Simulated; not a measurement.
# Mg3ZnTe4: a closer look at a trial structure, part 2 of 2

The task, for Mg3ZnTe4: see whether it has a gap, which orbitals make up the states near it and how charge is shared, tighten the relaxation, compute its phonons and repeat the electronic structure at other levels of theory.

DFT PBE, scalar-relativistic, plane waves, PAW.

## Step 4: Phonon dispersion

File input.yaml:

```yaml
crystal:
  lattice:
    - [4.5334249059, 0.0, 0.0]
    - [0.0, 4.5334249059, 0.0]
    - [0.0, 0.0, 12.9231246262]
  atoms:
    - { symbol: Mg, position: [0.0, 0.0, 0.0] }
    - { symbol: Mg, position: [0.5, 0.5, 0.2565890516] }
    - { symbol: Mg, position: [0.5, 0.5, 0.7434109484] }
    - { symbol: Zn, position: [0.0, 0.0, 0.5] }
    - { symbol: Te, position: [0.5, 0.0, 0.1283280231] }
    - { symbol: Te, position: [0.0, 0.5, 0.3850985781] }
    - { symbol: Te, position: [0.5, 0.0, 0.6149014219] }
    - { symbol: Te, position: [0.0, 0.5, 0.8716719769] }
basis:
  ecutwfc: 420
kpoints:
  mp_grid: { grid: [6, 6, 2] }
hamiltonian:
  xc: pbe
scf:
  occupations: { method: fixed }
output:
  eigenvalues: true
phonons:
  method: dfpt
  dielectric: true
  rigid_motions: translations
  eigenvectors: true
  qmesh: [2, 2, 1]
  temperatures: { t_max: 1000, t_step: 100 }
  qpath:
    path:
      - [[0.0, 0.0, 0.0], [0.0, 0.5, 0.0], [0.5, 0.5, 0.0], [0.0, 0.0, 0.0], [0.0, 0.0, 0.5], [0.0, 0.5, 0.5], [0.5, 0.5, 0.5], [0.0, 0.0, 0.5]]
      - [[0.0, 0.5, 0.0], [0.0, 0.5, 0.5]]
      - [[0.5, 0.5, 0.0], [0.5, 0.5, 0.5]]
    npoints: 8
```

On the command line:

```console
dft run input.yaml --threads 1 --pin off --max-ram 2560MiB --backend cpu --events-out ev --progress --plain --runs-dir out
```

Standard output:

```text
Warning: phonons: the dynamical matrix that this run interpolates holds no multipole term above the dipole-dipole one, and a site of this crystal is no centre of inversion, so its interpolated transverse optical and acoustic branches and sound speeds can stay off near Gamma, and the density of states and the thermodynamics with them. What a run solves at a wave vector of phonons.qpoints, Gamma apart, where the deck admits one, is free of this, and under fd what a larger phonons.supercell samples
Warning: RAYON_NUM_THREADS=1 ignored (pool sized by the plan → 1); use --threads N
Engine: dft, aarch64-unknown-linux-gnu
Pseudopotentials: kind: paw
Pseudopotential: Mg, paw, valence charge 10, recommended cutoff 420 eV (normal), Mg.paw
Pseudopotential: Zn, paw, valence charge 12, recommended cutoff 420 eV (normal), Zn.paw
Pseudopotential: Te, paw, valence charge 16, recommended cutoff 420 eV (normal), Te.paw
Functional definition: PBE
  parameter kappa = 0.804
  parameter beta = 0.06672455060314922
  exchange = pbe_x(kappa = kappa, mu = beta*pi^2/3)
  correlation = pbe_c(beta = beta)
Crystal: 8 atoms, lattice volume = 265.595 Å³
Basis set: ecut = 420 eV, 5179 PW (Γ), exchange–correlation on 64×64×180 points (8 copies of the dense FFT grid, shifted against one another)
Bands: 64, of which v1, the nominal top of the filled ones, is band 53 counted from 1 (52 counted from 0)
Symmetry: 8 space group operations
k-points: 40 of 72 (irreducible under 1 space group operation, time reversal used)
Non-local potential: Mg, projectors of the file, l = 0: 3, l = 1: 2, l = 2: 1
Non-local potential: Zn, projectors of the file, l = 0: 2, l = 1: 2, l = 2: 3, l = 3: 1
Non-local potential: Te, projectors of the file, l = 0: 2, l = 1: 2, l = 2: 2, l = 3: 2
PAW form: soft (Blöchl's): semilocal exchange-correlation on the pseudo side does not see the compensation charge
PAW one-centre angular grid: Mg, 110 points (default); XC on 64 Gauss nodes
PAW one-centre angular grid: Zn, 590 points (default); XC on 64 Gauss nodes
PAW one-centre angular grid: Te, 590 points (default); XC on 64 Gauss nodes
Initial density: superposition of atomic densities (neutral atoms: chi_scale 0, normalization atom), corrected by the library's trained network
Initial wavefunctions: pseudopotential atomic-orbital guess
Functional: x = pbe(κ = 0.804, μ = 0.2195149727645171), c = pbe(β = 0.06672455060314922)
SCF iter   1: F=—  HF=-37016.420527 eV  |F-HF|=—  |Δ(HF+E_count)|=         —  Δρ=1.06e-3  dr2=2.66e-2  ethr=1.77e-3  ⟨swp⟩=5.2  Hψ=9122  notcnv=0  defer=310
preconditioner: auto → Resta (q_TF=auto, 2.341 Å⁻¹)  ε∞=3.7  [insulator: Δε(μ)=1.794 eV  Ē_g=8.997 eV  n_scr=56 (ndim 8)  ℏωp=14.8 eV  f_vac=0.122  ε∞_Penn≈3.7]
SCF iter   2: F=—  HF=-37016.413375 eV  |F-HF|=—  |Δ(HF+E_count)|=   7.15e-3  Δρ=5.75e-4  dr2=3.87e-3  ethr=2.51e-5  ⟨swp⟩=2.7  Hψ=4323  notcnv=0  defer=360
SCF iter   3: F=—  HF=-37016.412596 eV  |F-HF|=—  |Δ(HF+E_count)|=   7.79e-4  Δρ=2.69e-4  dr2=3.66e-4  ethr=3.65e-6  ⟨swp⟩=2.8  Hψ=3227  notcnv=0  defer=360
SCF iter   4: F=—  HF=-37016.412629 eV  |F-HF|=—  |Δ(HF+E_count)|=   3.28e-5  Δρ=2.25e-4  dr2=1.13e-4  ethr=3.46e-7  ⟨swp⟩=2.0  Hψ=3178  notcnv=0  defer=360
SCF iter   5: F=—  HF=-37016.412613 eV  |F-HF|=—  |Δ(HF+E_count)|=   1.58e-5  Δρ=8.77e-5  dr2=2.22e-5  ethr=1.06e-7  ⟨swp⟩=2.0  Hψ=3057  notcnv=0  defer=330
SCF iter   6: F=—  HF=-37016.412618 eV  |F-HF|=—  |Δ(HF+E_count)|=   4.37e-6  Δρ=2.35e-5  dr2=2.61e-6  ethr=2.10e-8  ⟨swp⟩=2.0  Hψ=3143  notcnv=0  defer=262
SCF iter   7: F=—  HF=-37016.412658 eV  |F-HF|=—  |Δ(HF+E_count)|=   4.00e-5  Δρ=6.18e-6  dr2=1.88e-7  ethr=2.46e-9  ⟨swp⟩=2.0  Hψ=3270  notcnv=0  defer=219
SCF iter   8: F=—  HF=-37016.412658 eV  |F-HF|=—  |Δ(HF+E_count)|=   4.02e-7  Δρ=1.83e-6  dr2=1.21e-8  ethr=1.77e-10  ⟨swp⟩=2.5  Hψ=4207  notcnv=0  defer=219
SCF iter   9: F=—  HF=-37016.412658 eV  |F-HF|=—  |Δ(HF+E_count)|=   2.11e-8  Δρ=5.42e-7  dr2=1.04e-9  ethr=1.14e-11  ⟨swp⟩=2.0  Hψ=4498  notcnv=0  defer=220
SCF iter  10: F=-37016.412658 eV  HF=-37016.412658 eV  |F-HF|=1.09e-10  |Δ(HF+E_count)|=   1.30e-9  Δρ=1.39e-7  dr2=6.87e-11  ethr=1.00e-12  ⟨swp⟩=16.9  Hψ=20768  notcnv=0
SCF 1 converged in 10 iterations: F = -37016.412658 eV  dr2 = 6.87e-11
DFPT response loops at Γ: preconditioner auto → Resta (q_TF=auto, 2.341 Å⁻¹)  ε∞=5.7 (no band partly filled); β = 1.00, the filter's whole step (`scf.mixing.beta` (0.50) is not read by the response loops at its default; to damp them type it under 1.00, their step now; it binds the ground state too); Broyden in place of MSR1
the run's response loops start from zero, take more passes and end by a threshold: the memory limit or budget leaves too little room for the subspace of the ground state's own states beside the solves, or none could be made (phonons.method)
WARN: field response: the 6×6×2 k-mesh looks too coarse for the field response at k = (0.0000, 0.0000, 0.0000), direct gap 1.818 eV: take ε∞, Z* and everything formed from them as unconverged in the mesh. The response there varies over an interband length of 2.73 Å as this mesh's differences read it, which a coarse mesh reads short; the mesh's real-space period, 27.2 Å, is under 14 times that, 38.2 Å: for the points inside a basis there was no room: the run's memory limit does not hold the making of the basis; else type a denser kpoints.mp_grid, and compare
```

Run time: 32 min. Hardware: 1 thread of Arm Neoverse V2, shared host.

Time ran out before the run ended; nothing from it is used below.

## Step 5: Linear response at Γ

input.yaml: that of step 4 with these lines changed.

```diff
@@ -29,9 +29 @@
   eigenvectors: true
-  qmesh: [2, 2, 1]
-  temperatures: { t_max: 1000, t_step: 100 }
-  qpath:
-    path:
-      - [[0.0, 0.0, 0.0], [0.0, 0.5, 0.0], [0.5, 0.5, 0.0], [0.0, 0.0, 0.0], [0.0, 0.0, 0.5], [0.0, 0.5, 0.5], [0.5, 0.5, 0.5], [0.0, 0.0, 0.5]]
-      - [[0.0, 0.5, 0.0], [0.0, 0.5, 0.5]]
-      - [[0.5, 0.5, 0.0], [0.5, 0.5, 0.5]]
-    npoints: 8
```

On the command line:

```console
dft run input.yaml --threads 1 --pin off --max-ram 2560MiB --backend cpu --events-out ev --progress --plain --runs-dir out
```

Standard output:

```text
Warning: RAYON_NUM_THREADS=1 ignored (pool sized by the plan → 1); use --threads N
Engine: dft, aarch64-unknown-linux-gnu
Pseudopotentials: kind: paw
Pseudopotential: Mg, paw, valence charge 10, recommended cutoff 420 eV (normal), Mg.paw
Pseudopotential: Zn, paw, valence charge 12, recommended cutoff 420 eV (normal), Zn.paw
Pseudopotential: Te, paw, valence charge 16, recommended cutoff 420 eV (normal), Te.paw
Functional definition: PBE
  parameter kappa = 0.804
  parameter beta = 0.06672455060314922
  exchange = pbe_x(kappa = kappa, mu = beta*pi^2/3)
  correlation = pbe_c(beta = beta)
Crystal: 8 atoms, lattice volume = 265.595 Å³
Basis set: ecut = 420 eV, 5179 PW (Γ), exchange–correlation on 64×64×180 points (8 copies of the dense FFT grid, shifted against one another)
Bands: 64, of which v1, the nominal top of the filled ones, is band 53 counted from 1 (52 counted from 0)
Symmetry: 8 space group operations
k-points: 40 of 72 (irreducible under 1 space group operation, time reversal used)
Non-local potential: Mg, projectors of the file, l = 0: 3, l = 1: 2, l = 2: 1
Non-local potential: Zn, projectors of the file, l = 0: 2, l = 1: 2, l = 2: 3, l = 3: 1
Non-local potential: Te, projectors of the file, l = 0: 2, l = 1: 2, l = 2: 2, l = 3: 2
PAW form: soft (Blöchl's): semilocal exchange-correlation on the pseudo side does not see the compensation charge
PAW one-centre angular grid: Mg, 110 points (default); XC on 64 Gauss nodes
PAW one-centre angular grid: Zn, 590 points (default); XC on 64 Gauss nodes
PAW one-centre angular grid: Te, 590 points (default); XC on 64 Gauss nodes
Initial density: superposition of atomic densities (neutral atoms: chi_scale 0, normalization atom), corrected by the library's trained network
Initial wavefunctions: pseudopotential atomic-orbital guess
Functional: x = pbe(κ = 0.804, μ = 0.2195149727645171), c = pbe(β = 0.06672455060314922)
SCF iter   1: F=—  HF=-37016.420527 eV  |F-HF|=—  |Δ(HF+E_count)|=         —  Δρ=1.06e-3  dr2=2.66e-2  ethr=1.77e-3  ⟨swp⟩=5.2  Hψ=9122  notcnv=0  defer=310
preconditioner: auto → Resta (q_TF=auto, 2.341 Å⁻¹)  ε∞=3.7  [insulator: Δε(μ)=1.794 eV  Ē_g=8.997 eV  n_scr=56 (ndim 8)  ℏωp=14.8 eV  f_vac=0.122  ε∞_Penn≈3.7]
SCF iter   2: F=—  HF=-37016.413375 eV  |F-HF|=—  |Δ(HF+E_count)|=   7.15e-3  Δρ=5.75e-4  dr2=3.87e-3  ethr=2.51e-5  ⟨swp⟩=2.7  Hψ=4323  notcnv=0  defer=360
SCF iter   3: F=—  HF=-37016.412596 eV  |F-HF|=—  |Δ(HF+E_count)|=   7.79e-4  Δρ=2.69e-4  dr2=3.66e-4  ethr=3.65e-6  ⟨swp⟩=2.8  Hψ=3227  notcnv=0  defer=360
SCF iter   4: F=—  HF=-37016.412629 eV  |F-HF|=—  |Δ(HF+E_count)|=   3.28e-5  Δρ=2.25e-4  dr2=1.13e-4  ethr=3.46e-7  ⟨swp⟩=2.0  Hψ=3178  notcnv=0  defer=360
SCF iter   5: F=—  HF=-37016.412613 eV  |F-HF|=—  |Δ(HF+E_count)|=   1.58e-5  Δρ=8.77e-5  dr2=2.22e-5  ethr=1.06e-7  ⟨swp⟩=2.0  Hψ=3057  notcnv=0  defer=330
SCF iter   6: F=—  HF=-37016.412618 eV  |F-HF|=—  |Δ(HF+E_count)|=   4.37e-6  Δρ=2.35e-5  dr2=2.61e-6  ethr=2.10e-8  ⟨swp⟩=2.0  Hψ=3143  notcnv=0  defer=262
SCF iter   7: F=—  HF=-37016.412658 eV  |F-HF|=—  |Δ(HF+E_count)|=   4.00e-5  Δρ=6.18e-6  dr2=1.88e-7  ethr=2.46e-9  ⟨swp⟩=2.0  Hψ=3270  notcnv=0  defer=219
SCF iter   8: F=—  HF=-37016.412658 eV  |F-HF|=—  |Δ(HF+E_count)|=   4.02e-7  Δρ=1.83e-6  dr2=1.21e-8  ethr=1.77e-10  ⟨swp⟩=2.5  Hψ=4207  notcnv=0  defer=219
SCF iter   9: F=—  HF=-37016.412658 eV  |F-HF|=—  |Δ(HF+E_count)|=   2.11e-8  Δρ=5.42e-7  dr2=1.04e-9  ethr=1.14e-11  ⟨swp⟩=2.0  Hψ=4498  notcnv=0  defer=220
SCF iter  10: F=-37016.412658 eV  HF=-37016.412658 eV  |F-HF|=1.09e-10  |Δ(HF+E_count)|=   1.30e-9  Δρ=1.39e-7  dr2=6.87e-11  ethr=1.00e-12  ⟨swp⟩=16.9  Hψ=20768  notcnv=0
SCF 1 converged in 10 iterations: F = -37016.412658 eV  dr2 = 6.87e-11
DFPT response loops at Γ: preconditioner auto → Resta (q_TF=auto, 2.341 Å⁻¹)  ε∞=5.7 (no band partly filled); β = 1.00, the filter's whole step (`scf.mixing.beta` (0.50) is not read by the response loops at its default; to damp them type it under 1.00, their step now; it binds the ground state too); Broyden in place of MSR1
the run's response loops start from zero, take more passes and end by a threshold: the memory limit or budget leaves too little room for the subspace of the ground state's own states beside the solves, or none could be made (phonons.method)
WARN: field response: the 6×6×2 k-mesh looks too coarse for the field response at k = (0.0000, 0.0000, 0.0000), direct gap 1.818 eV: take ε∞, Z* and everything formed from them as unconverged in the mesh. The response there varies over an interband length of 2.73 Å as this mesh's differences read it, which a coarse mesh reads short; the mesh's real-space period, 27.2 Å, is under 14 times that, 38.2 Å: for the points inside a basis there was no room: the run's memory limit does not hold the making of the basis; else type a denser kpoints.mp_grid, and compare
```

Run time: 11 min. Hardware: 1 thread of Arm Neoverse V2, shared host.

It was stopped at the time limit.

## Step 6: The same geometry with PBEsol

File input.yaml:

```yaml
crystal:
  lattice:
    - [4.5331775165, 0.0, 0.0]
    - [0.0, 4.5331775165, 0.0]
    - [0.0, 0.0, 12.9236883106]
  atoms:
    - { symbol: Mg, position: [0.0, 0.0, 0.0] }
    - { symbol: Mg, position: [0.5, 0.5, 0.2566254999] }
    - { symbol: Mg, position: [0.5, 0.5, 0.7433745001] }
    - { symbol: Zn, position: [0.0, 0.0, 0.5] }
    - { symbol: Te, position: [0.5, 0.0, 0.1283438171] }
    - { symbol: Te, position: [0.0, 0.5, 0.3851361937] }
    - { symbol: Te, position: [0.5, 0.0, 0.6148638063] }
    - { symbol: Te, position: [0.0, 0.5, 0.8716561829] }
basis:
  ecutwfc: 420
kpoints:
  mp_grid: { grid: [6, 6, 2] }
  band_path:
    path:
      - [[0.0, 0.0, 0.0], [0.0, 0.5, 0.0], [0.5, 0.5, 0.0], [0.0, 0.0, 0.0], [0.0, 0.0, 0.5], [0.0, 0.5, 0.5], [0.5, 0.5, 0.5], [0.0, 0.0, 0.5]]
      - [[0.0, 0.5, 0.0], [0.0, 0.5, 0.5]]
      - [[0.5, 0.5, 0.0], [0.5, 0.5, 0.5]]
    npoints: 14
hamiltonian:
  xc: pbesol
scf:
  occupations: { method: gaussian, width: 0.02 }
  n_extra_bands: 20
output:
  forces: true
  stress: true
  eigenvalues: true
  populations: true
  dos: { projected: true, de: 0.02, nscf_kmesh: { grid: [9, 9, 3] } }
  bader: true
```

On the command line:

```console
dft run input.yaml --threads 1 --pin off --max-ram 2560MiB --backend cpu --events-out ev --progress --plain --runs-dir out
```

Standard output:

```text
Warning: RAYON_NUM_THREADS=1 ignored (pool sized by the plan → 1); use --threads N
scf.n_extra_bands = 20 over 53 filled bands (N_el = 106.0): the run solves 73 bands
Engine: dft, aarch64-unknown-linux-gnu
Pseudopotentials: kind: paw
Pseudopotential: Mg, paw, valence charge 10, recommended cutoff 420 eV (normal), Mg.paw
Pseudopotential: Zn, paw, valence charge 12, recommended cutoff 420 eV (normal), Zn.paw
Pseudopotential: Te, paw, valence charge 16, recommended cutoff 420 eV (normal), Te.paw
Functional definition: PBEsol
  exchange = pbesol_x
  correlation = pbesol_c
Crystal: 8 atoms, lattice volume = 265.578 Å³
Basis set: ecut = 420 eV, 5179 PW (Γ), exchange–correlation on 64×64×180 points (8 copies of the dense FFT grid, shifted against one another)
Bands: 73, of which v1, the nominal top of the filled ones, is band 53 counted from 1 (52 counted from 0)
Symmetry: 8 space group operations
Space group: P-4m2 (ITA 115), of the structure as read, at distance tolerance 6.4e-5 Å
k-points: 20 of 72
Non-local potential: Mg, projectors of the file, l = 0: 3, l = 1: 2, l = 2: 1
Non-local potential: Zn, projectors of the file, l = 0: 2, l = 1: 2, l = 2: 3, l = 3: 1
Non-local potential: Te, projectors of the file, l = 0: 2, l = 1: 2, l = 2: 2, l = 3: 2
PAW form: soft (Blöchl's): semilocal exchange-correlation on the pseudo side does not see the compensation charge
PAW frozen core: Mg, regenerated for the run's functional, and the local potential with it (the file was generated under x = pbe(κ = 0.804, μ = 0.2195149727645171), c = pbe(β = 0.06672455060314922))
PAW frozen core: Zn, regenerated for the run's functional, and the local potential with it (the file was generated under x = pbe(κ = 0.804, μ = 0.2195149727645171), c = pbe(β = 0.06672455060314922))
PAW frozen core: Te, regenerated for the run's functional, and the local potential with it (the file was generated under x = pbe(κ = 0.804, μ = 0.2195149727645171), c = pbe(β = 0.06672455060314922))
PAW one-centre angular grid: Mg, 110 points (default); XC on 64 Gauss nodes
PAW one-centre angular grid: Zn, 590 points (default); XC on 64 Gauss nodes
PAW one-centre angular grid: Te, 590 points (default); XC on 64 Gauss nodes
Initial density: superposition of atomic densities (neutral atoms: chi_scale 0, normalization atom), corrected by the library's trained network
Initial wavefunctions: pseudopotential atomic-orbital guess
Functional: x = pbesol(κ = 0.804, μ = 0.12345679012345678), c = pbesol(β = 0.046)
SCF iter   1: F=—  HF=-36628.725776 eV  |F-HF|=—  |Δ(HF+E_count)|=         —  Δρ=2.48e-3  dr2=3.67e-2  ethr=1.77e-3  ⟨swp⟩=8.2  Hψ=7056  notcnv=0  defer=90
preconditioner: auto → Resta (q_TF=auto, 2.341 Å⁻¹)  ε∞=3.1  [insulator: Δε(μ)=1.693 eV  Ē_g=10.245 eV  σ=0.020 eV  W_gap=1.00  n_scr=56 (ndim 8)  ℏωp=14.8 eV  f_vac=0.121  D(μ)=0.00/eV (n_scr^D=0)  ε∞_Penn≈3.1]
SCF iter   2: F=—  HF=-36628.715755 eV  |F-HF|=—  |Δ(HF+E_count)|=   1.00e-2  Δρ=1.15e-3  dr2=6.08e-3  ethr=3.46e-5  ⟨swp⟩=2.6  Hψ=2383  notcnv=0  defer=275
SCF iter   3: F=—  HF=-36628.715186 eV  |F-HF|=—  |Δ(HF+E_count)|=   5.70e-4  Δρ=7.63e-4  dr2=1.68e-3  ethr=5.74e-6  ⟨swp⟩=2.0  Hψ=1909  notcnv=0  defer=275
SCF iter   4: F=—  HF=-36628.714963 eV  |F-HF|=—  |Δ(HF+E_count)|=   2.23e-4  Δρ=3.09e-4  dr2=3.19e-4  ethr=1.58e-6  ⟨swp⟩=2.0  Hψ=1545  notcnv=0  defer=275
SCF iter   5: F=—  HF=-36628.715026 eV  |F-HF|=—  |Δ(HF+E_count)|=   6.27e-5  Δρ=8.46e-5  dr2=4.07e-5  ethr=3.01e-7  ⟨swp⟩=2.0  Hψ=1596  notcnv=0  defer=275
SCF iter   6: F=—  HF=-36628.715010 eV  |F-HF|=—  |Δ(HF+E_count)|=   1.58e-5  Δρ=3.58e-5  dr2=3.84e-6  ethr=3.84e-8  ⟨swp⟩=2.0  Hψ=1625  notcnv=0  defer=275
SCF iter   7: F=—  HF=-36628.715018 eV  |F-HF|=—  |Δ(HF+E_count)|=   7.63e-6  Δρ=7.20e-6  dr2=1.95e-7  ethr=3.62e-9  ⟨swp⟩=2.0  Hψ=1683  notcnv=0  defer=275
SCF iter   8: F=-36628.715018 eV  HF=-36628.715018 eV  |F-HF|=7.51e-9  |Δ(HF+E_count)|=   3.13e-7  Δρ=2.34e-6  dr2=1.78e-8  ethr=9.43e-11  ⟨swp⟩=14.4  Hψ=8575  notcnv=0
SCF 1 converged in 8 iterations: F = -36628.715018 eV  dr2 = 1.78e-8
NSCF: frozen V_eff on 129 k-points
NSCF: frozen V_eff on 30 k-points
```

Run time: 3.8 min. Hardware: 1 thread of Arm Neoverse V2, shared host.

The run hit its time limit, so its numbers aren't used.

## Step 7: What came out

This closing draws on all 2 parts.

| quantity | value |
| --- | --- |
| gap | 1.82 eV, direct on the path |
| Bader charges | Mg +1.53 to +1.54, Zn +0.55, Te -1.54 to -1.04 e |

In words: The gap is 1.82 eV, with the valence top at Γ and the conduction bottom at Γ on the path. Of the projected weight, the top eV of the valence band is Te 5p (98 %), and the lowest eV of the conduction band Zn 4s (46 %) and Te 5p (32 %). These runs have no spin-orbit coupling; with Te it would split and shift bands.
